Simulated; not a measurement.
# LaRhS3: a trial structure relaxed

Where does this trial cell of LaRhS3 go when cell and atoms are let free?

Computed with an electronic-structure code (DFT PBE, scalar-relativistic, plane waves, PAW, unless a step's input says otherwise).

1 further run of the same task is left out (it didn't finish).

### Step 1. The starting structure

It takes space group Pm-3m (No. 221, cubic). Conventional cell: a = 4.792 Å, b = 4.792 Å, c = 4.792 Å, α = 90.00°, β = 90.00°, γ = 90.00°. Around La (site symmetry m-3m) lie 6 S at 2.40 Å. Around Rh (site symmetry m-3m) lie 12 S at 3.39 Å. S (site symmetry 4/mmm) has 2 La at 2.40 Å and 4 Rh at 3.39 Å as nearest neighbours.

Coordinates:

```
La Rh S
1.0
     4.79182    0.00000    0.00000
     0.00000    4.79182    0.00000
     0.00000    0.00000    4.79182
La Rh S
1 1 3
Direct
  0.50000 0.50000 0.50000
  0.00000 0.00000 0.00000
  0.00000 0.50000 0.50000
  0.50000 0.50000 0.00000
  0.50000 0.00000 0.50000
```

The cell is invented: species swapped into a database cell of CuNi3N (Pm-3m, No. 221), with Rh on the Cu sites, S on the Ni sites and La on the N sites. Lengths come from tabulated atomic sizes and are only a guess.

### Step 2. Probe: one point on a coarse mesh

input.yaml reads:

```yaml
crystal:
  lattice:
    - [4.79181527, 0.0, 0.0]
    - [0.0, 4.79181527, 0.0]
    - [0.0, 0.0, 4.79181527]
  atoms:
    - { symbol: La, position: [0.5, 0.5, 0.5] }
    - { symbol: Rh, position: [0.0, 0.0, 0.0], spin: 1.0 }
    - { symbol: S, position: [0.0, 0.5, 0.5] }
    - { symbol: S, position: [0.5, 0.5, 0.0] }
    - { symbol: S, position: [0.5, 0.0, 0.5] }
basis:
  ecutwfc: 420
kpoints:
  mp_grid: { grid: [4, 4, 4] }
hamiltonian:
  xc: pbe
scf:
  occupations: { method: gaussian, width: 0.1 }
  lower_state_search: "off"
output:
  forces: true
  stress: true
  eigenvalues: true
  populations: true
magnetization:
  spin_polarized: true
```

On the command line:

```console
> dft run input.yaml --threads 1 --pin off --max-ram 2048MiB --backend cpu --events-out ev --progress --plain --runs-dir out
```

The log of the run (excerpt; [...] marks lines left out):

```text
Warning: RAYON_NUM_THREADS=1 ignored (pool sized by the plan → 1); use --threads N
La: projections on atomic orbitals take those of the free atom [Kr 4d10] 4f0 5s2 5p6 5d1 6s2, of charge +0.00 (hamiltonian.pseudopotentials.projection_atoms); the dataset's partial waves leave at most 1.9e-5 of an orbital's norm unspanned inside its sphere
[...]
Pseudopotentials: kind: paw
Pseudopotential: La, paw, valence charge 11, recommended cutoff 420 eV (normal), La.paw
Pseudopotential: Rh, paw, valence charge 17, recommended cutoff 420 eV (normal), Rh.paw
Pseudopotential: S, paw, valence charge 6, recommended cutoff 420 eV (normal), S.paw
Functional definition: PBE
[...]
Crystal: 5 atoms, lattice volume = 110.027 Å³
Basis set: ecut = 420 eV, 2109 PW (Γ), exchange–correlation on 72×72×72 points (8 copies of the dense FFT grid, shifted against one another)
Bands: 29, of which v1, the nominal top of the filled ones, is band 23 counted from 1 (22 counted from 0)
Symmetry: 48 space group operations
Space group: Pm-3m (ITA 221), of the structure as read, at distance tolerance 4.8e-5 Å
Magnetic group: BNS 221.92 (UNI 1594), of the structure as read, at distance tolerance 4.8e-5 Å
k-points: 10 of 64
[...]
Starting moments: Σ|m| = 1 μB on 1 of 5 sites
[...]
SCF converged after 15 iterations
Magnetization: 2.3496 μB (24.1748 up, 21.8252 down)
Absolute magnetization: 2.3748 μB (∫|ρ↑−ρ↓|, with the PAW one-centre terms)
Spin contamination: 0.0147 ħ² per cell (⟨S²⟩ above its minimum at these occupations)
Per-site moments (μB) at R_I (Å): [(0.003601475125325892, 0.9883118994375), (1.8090662088188563, 1.397684092039227), (0.12957383259805, 0.9883118994375), (0.12957383259804986, 0.9883118994375), (0.12957383259805005, 0.9883118994375)]
Free energy (F): -15354.400220 eV
[...]
E sigma→0 (E₀):  -15354.384690 eV
Entropy (-TS):   -0.031060 eV (-6.212 meV/atom)
Fermi energy:    8.810542 eV
[...]
--- Forces (eV/Å), atoms counted from 1 ---
  atom   1  La     0.00000000    -0.00000000     0.00000000
  atom   2  Rh    -0.00000000     0.00000000    -0.00000000
  atom   3  S      0.00000000    -0.00000000    -0.00000000
  atom   4  S      0.00000000     0.00000000     0.00000000
  atom   5  S      0.00000000    -0.00000000     0.00000000
[...]
--- Stress (GPa, compression-positive) ---
       22.919458       0.000000       0.000000
        0.000000      22.919458       0.000000
       -0.000000       0.000000      22.919458
  P = ⅓ Tr σ = 22.9195 GPa (229.195 kbar)
--- Band table (eV; the first three rows and the last of 20) ---
[...]
--- Löwdin populations: 5 sites ---
  site symbol       q [e]    m [muB]
     0     La     11.6234    -0.0073
     1     Rh     16.4310     1.8054
     2      S      5.9260     0.1850
     3      S      5.9260     0.1850
     4      S      5.9260     0.1850
  spilling = 0.003641 (of n_electrons = 46.000000)
```

Run time: 8.3 s. Hardware: 1 thread of Intel Xeon Platinum 8259CL at 2.50GHz (Skylake/Cascade Lake), shared host; peak memory 0.46 GiB.

By site:

```
atom  moment in the atom's sphere (μB)  Löwdin electrons
 La1                              0.00             11.62
 Rh2                              1.81             16.43
  S3                              0.13              5.93
  S4                              0.13              5.93
  S5                              0.13              5.93
```

The Löwdin counts miss 0.17 of the 46 electrons, which the atomic orbitals do not span, so they are no charges.

Read-out: pressure 22.9 GPa, largest force 0.00 eV/Å, gap on this mesh none (metal). A guess like this is first relaxed loosely on the coarse mesh.

### Step 3. Coarse relaxation

input.yaml: that of step 2 with these lines changed.

```diff
@@ -27 +27,6 @@
   spin_polarized: true
+relax:
+  adjacent_minimum: "off"
+  f_tol: 0.04
+  max_steps: 70
+  cell: { stress_tol: 0.4 }
```

On the command line:

```console
> dft run input.yaml --threads 1 --pin off --max-ram 2048MiB --backend cpu --events-out ev --progress --plain --runs-dir out
```

The log of the run:

```text
Warning: RAYON_NUM_THREADS=1 ignored (pool sized by the plan → 1); use --threads N
La: projections on atomic orbitals take those of the free atom [Kr 4d10] 4f0 5s2 5p6 5d1 6s2, of charge +0.00 (hamiltonian.pseudopotentials.projection_atoms); the dataset's partial waves leave at most 1.9e-5 of an orbital's norm unspanned inside its sphere
Engine: dft, x86_64-unknown-linux-gnu
[... 5 set-up lines as earlier in the session ...]
  parameter kappa = 0.804
  parameter beta = 0.06672455060314922
  exchange = pbe_x(kappa = kappa, mu = beta*pi^2/3)
  correlation = pbe_c(beta = beta)
Crystal: 5 atoms, lattice volume = 110.027 Å³
Basis set: ecut = 420 eV, 2109 PW (Γ), exchange–correlation on 72×72×72 points (8 copies of the dense FFT grid, shifted against one another)
Bands: 29, of which v1, the nominal top of the filled ones, is band 23 counted from 1 (22 counted from 0)
[... 2 set-up lines as earlier in the session ...]
Magnetic group: BNS 221.92 (UNI 1594), of the structure as read, at distance tolerance 4.8e-5 Å
k-points: 10 of 64
Non-local potential: La, projectors of the file, l = 0: 3, l = 1: 2, l = 2: 2, l = 3: 3
Non-local potential: Rh, projectors of the file, l = 0: 3, l = 1: 2, l = 2: 2, l = 3: 1
Non-local potential: S, projectors of the file, l = 0: 2, l = 1: 2, l = 2: 2
PAW form: soft (Blöchl's): semilocal exchange-correlation on the pseudo side does not see the compensation charge
PAW one-centre angular grid: La, 590 points (default); XC on 64 Gauss nodes
PAW one-centre angular grid: Rh, 590 points (default); XC on 64 Gauss nodes
PAW one-centre angular grid: S, 110 points (default); XC on 64 Gauss nodes
Initial density: superposition of atomic densities (chi_scale 0.1, normalization cell, long waves kept (reshape's long-wave potential 0.00 eV rms))
Starting moments: Σ|m| = 1 μB on 1 of 5 sites
Initial wavefunctions: pseudopotential atomic-orbital guess
Functional: x = pbe(κ = 0.804, μ = 0.2195149727645171), c = pbe(β = 0.06672455060314922)
SCF iter   1: F=—  HF=-15385.203140 eV  |F-HF|=—  |Δ(HF+E_count)|=         —  Δρ=2.64e-1 (↑2.64e-1 ↓2.29e-1)  dr2=6.80e2  dr2_m=6.38e-1  M=0.057 μB ∫|m|=0.071 μB  β_m=0.30  ethr=3.10e-3  ⟨swp⟩=5.5  Hψ=2224  notcnv=0
preconditioner: auto → Kerker (q_TF=auto, 2.359 Å⁻¹)  [metal: Δε(μ)=0.008 eV  Ē_g=8.765 eV  σ=0.100 eV  W_gap=0.05  n_scr=26 (ndim 8)  ℏωp=21.2 eV  f_vac=0.000  D(μ)=12.09/eV (n_scr^D=170)]
spin=Collinear: Kerker preconditioning applied to the charge; magnetization (m = ρ↑ − ρ↓) channel mixes plain (no charge-response kernel on spin).
SCF iter   2: F=—  HF=-15365.509143 eV  |F-HF|=—  |Δ(HF+E_count)|=    1.97e1  Δρ=1.14e-1 (↑8.56e-2 ↓1.14e-1)  dr2=6.13e1  dr2_m=2.79e-1  M=0.107 μB ∫|m|=0.133 μB  β_m=0.30  ethr=3.10e-3  ⟨swp⟩=8.2  Hψ=2408  notcnv=0  defer=13
SCF iter   3: F=—  HF=-15357.684107 eV  |F-HF|=—  |Δ(HF+E_count)|=    7.83e0  Δρ=5.44e-2 (↑5.06e-2 ↓5.44e-2)  dr2=1.51e1  dr2_m=1.52e-2  M=0.618 μB ∫|m|=0.620 μB  β_m=1.00  ethr=3.10e-3  ⟨swp⟩=4.7  Hψ=1461  notcnv=0  defer=26
SCF iter   4: F=—  HF=-15355.349155 eV  |F-HF|=—  |Δ(HF+E_count)|=    2.33e0  Δρ=4.38e-2 (↑2.79e-2 ↓4.38e-2)  dr2=4.70e0  dr2_m=6.38e-1  M=1.845 μB ∫|m|=1.846 μB  β_m=1.00  ethr=3.10e-3  ⟨swp⟩=4.3  Hψ=1463  notcnv=0  defer=19
SCF iter   5: F=—  HF=-15355.069900 eV  |F-HF|=—  |Δ(HF+E_count)|=   2.79e-1  Δρ=2.42e-2 (↑2.42e-2 ↓2.13e-2)  dr2=1.93e0  dr2_m=4.04e-2  M=2.236 μB ∫|m|=2.240 μB  β_m=1.00  ethr=3.10e-3  ⟨swp⟩=4.1  Hψ=1090  notcnv=0  defer=2
SCF iter   6: F=—  HF=-15354.745537 eV  |F-HF|=—  |Δ(HF+E_count)|=   3.24e-1  Δρ=2.25e-2 (↑1.59e-2 ↓2.25e-2)  dr2=2.51e0  dr2_m=3.34e-2  M=2.124 μB ∫|m|=2.134 μB  β_m=0.30  ethr=3.10e-3  ⟨swp⟩=4.7  Hψ=1532  notcnv=0  defer=14
Mixer restart at iter 6: flushing history
spin-set hold released at iteration 6 (site moments contracting): the magnetisation degrees of freedom join the quasi-Newton model from the next iteration; the mixer history was flushed
SCF iter   7: F=—  HF=-15354.421633 eV  |F-HF|=—  |Δ(HF+E_count)|=   3.24e-1  Δρ=1.01e-2 (↑7.30e-3 ↓1.01e-2)  dr2=4.17e-1  dr2_m=2.00e-2  M=2.327 μB ∫|m|=2.346 μB  β_m=0.36  ethr=3.10e-3  ⟨swp⟩=3.6  Hψ=957  notcnv=0  defer=23
SCF iter   8: F=—  HF=-15354.389479 eV  |F-HF|=—  |Δ(HF+E_count)|=   3.22e-2  Δρ=5.25e-3 (↑3.98e-3 ↓5.25e-3)  dr2=9.30e-2  dr2_m=8.27e-3  M=2.325 μB ∫|m|=2.344 μB  β_m=0.53  ethr=9.07e-4  ⟨swp⟩=4.0  Hψ=1000  notcnv=0  defer=12
SCF iter   9: F=—  HF=-15354.397471 eV  |F-HF|=—  |Δ(HF+E_count)|=   7.99e-3  Δρ=4.46e-3 (↑1.45e-3 ↓4.46e-3)  dr2=3.27e-2  dr2_m=6.69e-3  M=2.386 μB ∫|m|=2.409 μB  β_m=0.76  ethr=2.02e-4  ⟨swp⟩=3.0  Hψ=1051  notcnv=0  defer=12
SCF iter  10: F=—  HF=-15354.400127 eV  |F-HF|=—  |Δ(HF+E_count)|=   2.66e-3  Δρ=1.93e-3 (↑8.38e-4 ↓1.93e-3)  dr2=5.19e-3  dr2_m=1.44e-3  M=2.346 μB ∫|m|=2.372 μB  β_m=0.88  ethr=7.10e-5  ⟨swp⟩=2.8  Hψ=957  notcnv=0  defer=11
SCF iter  11: F=—  HF=-15354.400008 eV  |F-HF|=—  |Δ(HF+E_count)|=   1.19e-4  Δρ=6.64e-4 (↑1.52e-4 ↓6.64e-4)  dr2=2.69e-4  dr2_m=1.05e-4  M=2.354 μB ∫|m|=2.380 μB  β_m=0.94  ethr=1.13e-5  ⟨swp⟩=2.4  Hψ=988  notcnv=0  defer=11
SCF iter  12: F=—  HF=-15354.400164 eV  |F-HF|=—  |Δ(HF+E_count)|=   1.56e-4  Δρ=3.05e-4 (↑8.91e-5 ↓3.05e-4)  dr2=1.17e-4  dr2_m=2.36e-5  M=2.352 μB ∫|m|=2.378 μB  β_m=0.97  ethr=5.85e-7  ⟨swp⟩=2.1  Hψ=1019  notcnv=0  defer=11
SCF iter  13: F=—  HF=-15354.400171 eV  |F-HF|=—  |Δ(HF+E_count)|=   6.65e-6  Δρ=6.80e-5 (↑2.85e-5 ↓6.80e-5)  dr2=7.81e-6  dr2_m=1.38e-6  M=2.350 μB ∫|m|=2.375 μB  β_m=0.99  ethr=2.55e-7  ⟨swp⟩=2.4  Hψ=952  notcnv=0  defer=11
SCF iter  14: F=—  HF=-15354.400220 eV  |F-HF|=—  |Δ(HF+E_count)|=   4.91e-5  Δρ=1.90e-5 (↑4.54e-6 ↓1.90e-5)  dr2=7.51e-7  dr2_m=8.68e-8  M=2.350 μB ∫|m|=2.375 μB  β_m=0.97  ethr=1.70e-8  ⟨swp⟩=2.7  Hψ=995  notcnv=0  defer=11
SCF iter  15: F=-15354.400220 eV  HF=-15354.400220 eV  |F-HF|=6.78e-9  |Δ(HF+E_count)|=   3.44e-8  Δρ=2.77e-6 (↑8.36e-7 ↓2.77e-6)  dr2=1.35e-8  dr2_m=2.06e-9  M=2.350 μB ∫|m|=2.375 μB  ethr=2.17e-10  ⟨swp⟩=8.0  Hψ=2998  notcnv=0
SCF 1 converged in 15 iterations: F = -15354.400220 eV  dr2 = 1.35e-8
relax step   1: F+E_penalty+E_count = -15354.40021990 eV  Δ(F+E_penalty+E_count) = +0.000e0 eV  max|allowed force component| = 7.889e-30 eV/Å  Δτ_max = 0.0000 Å  P = +22.919 GPa  Ω = 110.027 Å³  (15 SCF iters, dr2 threshold 1.00e-7 eV, accepted)
[... from here on, the SCF cycles and remarks between the steps are left out ...]
relax step   2: F+E_penalty+E_count = -15356.05293946 eV  Δ(F+E_penalty+E_count) = -1.653e0 eV  max|allowed force component| = 5.982e-30 eV/Å  Δτ_max = 0.0000 Å  P = +10.493 GPa  Ω = 126.916 Å³  energy of the carried Pulay correction = -1.682e-3 eV  (17 SCF iters, dr2 threshold 5.00e-7 eV, accepted)
relax step   3: F+E_penalty+E_count = -15356.90068824 eV  Δ(F+E_penalty+E_count) = -8.477e-1 eV  max|allowed force component| = 1.062e-29 eV/Å  Δτ_max = 0.0000 Å  P = +3.919 GPa  Ω = 145.728 Å³  energy of the carried Pulay correction = -3.296e-3 eV  (17 SCF iters, dr2 threshold 5.00e-7 eV, accepted)
relax step   4: F+E_penalty+E_count = -15357.05684101 eV  Δ(F+E_penalty+E_count) = -1.562e-1 eV  max|allowed force component| = 2.393e-30 eV/Å  Δτ_max = 0.0000 Å  P = +0.092 GPa  Ω = 159.818 Å³  energy of the carried Pulay correction = -4.360e-3 eV  (13 SCF iters, dr2 threshold 5.00e-7 eV, accepted)
relax step   5: F+E_penalty+E_count = -15357.11039711 eV  Δ(F+E_penalty+E_count) = -5.356e-2 eV  max|allowed force component| = 2.932e-30 eV/Å  Δτ_max = 0.0000 Å  P = +0.737 GPa  Ω = 159.818 Å³  stress off target by 7.37e-1 GPa  SCF on the basis re-selected at this cell (its energy is not comparable with the rows above)  (8 SCF iters)
relax step   6: F+E_penalty+E_count = -15357.11936383 eV  Δ(F+E_penalty+E_count) = -8.967e-3 eV  max|allowed force component| = 1.383e-29 eV/Å  Δτ_max = 0.0000 Å  P = +0.247 GPa  Ω = 162.816 Å³  energy of the carried Pulay correction = -2.201e-4 eV  (12 SCF iters, dr2 threshold 5.00e-7 eV, accepted)
relax step   7: F+E_penalty+E_count = -15357.11956324 eV  Δ(F+E_penalty+E_count) = -1.994e-4 eV  max|allowed force component| = 1.778e-29 eV/Å  Δτ_max = 0.0000 Å  P = +0.244 GPa  Ω = 162.816 Å³  stress off target by 2.44e-1 GPa  SCF on the basis re-selected at this cell (its energy is not comparable with the rows above)  (7 SCF iters)
basis re-selected at this cell: Δ(F+E_penalty+E_count) = -1.994e-4 eV, ΔP = -0.004 GPa vs the last step (what re-selecting the basis moved, of the pressure what is left beyond the Pulay correction that the steps carried, after the strain that the cell walked since its last selection, with what the two solves' SCF thresholds leave and, on support functions, any second-order correction that the steps lacked; it is no measure of the basis error at this ecutwfc). This SCF's stress stands 2.44e-1 GPa from its target on what of the cell is left free (relax.cell.stress_tol is 4.00e-1 GPa) and its largest allowed force component is 1.78e-29 eV/Å (relax.f_tol is 4.00e-2 eV/Å): within both
SCF converged after 7 iterations
Magnetization: 3.9619 μB (24.9809 up, 21.0191 down)
Absolute magnetization: 4.0103 μB (∫|ρ↑−ρ↓|, with the PAW one-centre terms)
Spin contamination: 0.0103 ħ² per cell (⟨S²⟩ above its minimum at these occupations)
Per-site moments (μB) at R_I (Å): [(0.043436098206869875, 1.1262288962393865), (1.9177158809227148, 1.5927281793982215), (0.5316050605891806, 1.1262288962393865), (0.5316050605891818, 1.1262288962393865), (0.5316050605891804, 1.1262288962393865)]
Free energy (F): -15357.119563 eV
Harris-Foulkes:  -15357.119563 eV  (|F-HF|=3.09e-10)
Internal energy: -15357.075115 eV  (E = F + TS)
E sigma→0 (E₀):  -15357.097339 eV
Entropy (-TS):   -0.044449 eV (-8.890 meV/atom)
Fermi energy:    3.927587 eV
--- Per-component energies (eV) ---
  E_band       = -489.815417
  E_kinetic    = 1080.715757
  E_local      = -3940.144662  (includes V_loc(G=0)·N_el)
  E_nonlocal   = 547.523942
  E_hartree    = 1427.720568
  E_xc         = -643.789474
  E_vxc        = -675.918710  (∫ρ·V_xc dr)
  E_paw        = -10809.726054  (= ΣΔE_a)
  E_vpaw       = -357.434161  (= ΣTr[D̂ρ^β])
  E_aug_tail   = 0.000909  (compensation charges beyond the density's cutoff)
  E_ewald      = -3019.376101
  E_smearing   = -0.044449  (= −TS)
  E_closure    = 0.000000  (closes the sum)
  Σ components = -15357.119563   (vs F -15357.119563, Δ=0.00e0)
--- Forces (eV/Å), atoms counted from 1 ---
  atom   1  La     0.00000000     0.00000000     0.00000000
  atom   2  Rh    -0.00000000     0.00000000    -0.00000000
  atom   3  S      0.00000000    -0.00000000     0.00000000
  atom   4  S      0.00000000    -0.00000000    -0.00000000
  atom   5  S      0.00000000     0.00000000     0.00000000
  max |Σ_I F_I| component: 3.73e-29 eV/Å
--- Stress (GPa, compression-positive) ---
        0.243607       0.000000      -0.000000
        0.000000       0.243607      -0.000000
       -0.000000      -0.000000       0.243607
  P = ⅓ Tr σ = 0.2436 GPa (2.436 kbar)
--- Band table (eV; the first three rows and the last of 20) ---
  k-point 0 ↑: bands = ["-74.1612", "-42.1350", "-42.1350", "-42.1350", "-26.6572", "-10.7073", "-10.7073", "-10.7073", "-7.5739", "-7.3220", "-7.3220", "2.2258", "2.2258", "2.2258", "2.4655", "2.4655", "2.4655", "2.6384", "2.6384", "3.0167", "3.0167", "3.0167", "3.6000", "3.6000", "3.6000", "4.6467", "7.1215", "7.1215", "7.1215"]
[... 3 lines left out ...]
--- Relaxed structure (5 steps of the walk, 5 accepted, 2 SCFs on fresh bases) ---
  F+E_penalty+E_count = -15357.11956324 eV   max|allowed force component| = 1.778e-29 eV/Å   (the final SCF, on the basis selected at the relaxed cell)
  cell:  # Å, volume = 162.8164 Å³
    - [5.460503739342481, -2.9611172894953748e-33, 7.703719777548943e-34]
    - [-2.7043266302437436e-33, 5.460503739342481, 1.925929944387236e-34]
    - [7.703719777548943e-34, 1.925929944387236e-34, 5.460503739342481]
  atoms:
    - { symbol: La, position: [0.49999999999999994, 0.49999999999999994, 0.49999999999999994] }
    - { symbol: Rh, position: [-9.93079164392944e-35, 7.954681333700496e-37, 9.043216674069577e-36] }
    - { symbol: S, position: [2.1268305881638062e-35, 0.49999999999999994, 0.49999999999999994] }
    - { symbol: S, position: [0.49999999999999994, 0.49999999999999994, -2.679471607135599e-36] }
    - { symbol: S, position: [0.49999999999999994, 1.0048018527251541e-36, 0.49999999999999994] }
--- Löwdin populations: 5 sites ---
  site symbol       q [e]    m [muB]
     0     La     10.7849     0.0032
     1     Rh     16.3896     1.8846
     2      S      6.2443     0.6923
     3      S      6.2443     0.6923
     4      S      6.2443     0.6923
  spilling = 0.002012 (of n_electrons = 46.000000)
```

It took 54 s on 1 thread of Intel Xeon Platinum 8259CL at 2.50GHz (Skylake/Cascade Lake), shared host; peak memory 0.55 GiB.

Relaxation path:

```
step  energy from step 1 (eV/cell)  largest force component (eV/Å)  pressure (GPa)  volume (Å³)
   1                        0.0000                          0.0000           22.92       110.03
   2                       -1.6527                          0.0000           10.49       126.92
   3                       -2.5005                          0.0000            3.92       145.73
   4                       -2.6566                          0.0000            0.09       159.82
   5                       -2.7102                          0.0000            0.74       159.82
   6                       -2.7191                          0.0000            0.25       162.82
   7                       -2.7193                          0.0000            0.24       162.82
```

Step 1 is the start. Steps 5, 7 each repeat the geometry before them on a plane-wave basis chosen anew, so the energy can jump there without any move.

|  | before | after | change |
| --- | --- | --- | --- |
| a (Å) | 4.792 | 5.461 | +14.0 % |
| b (Å) | 4.792 | 5.461 | +14.0 % |
| c (Å) | 4.792 | 5.461 | +14.0 % |
| volume (Å³/atom) | 22.01 | 32.56 | +48.0 % |
| shortest distance (Å) | 2.396 | 2.730 | +14.0 % |
| space group (0.01 Å) | Pm-3m | Pm-3m | same |

The run keeps the 48 symmetry operations of the start, so it could not have lowered the symmetry.

By site:

```
atom  moment in the atom's sphere (μB)  Löwdin electrons
 La1                              0.04             10.78
 Rh2                              1.92             16.39
  S3                              0.53              6.24
  S4                              0.53              6.24
  S5                              0.53              6.24
```

(Part 1 of 2 ends here.)
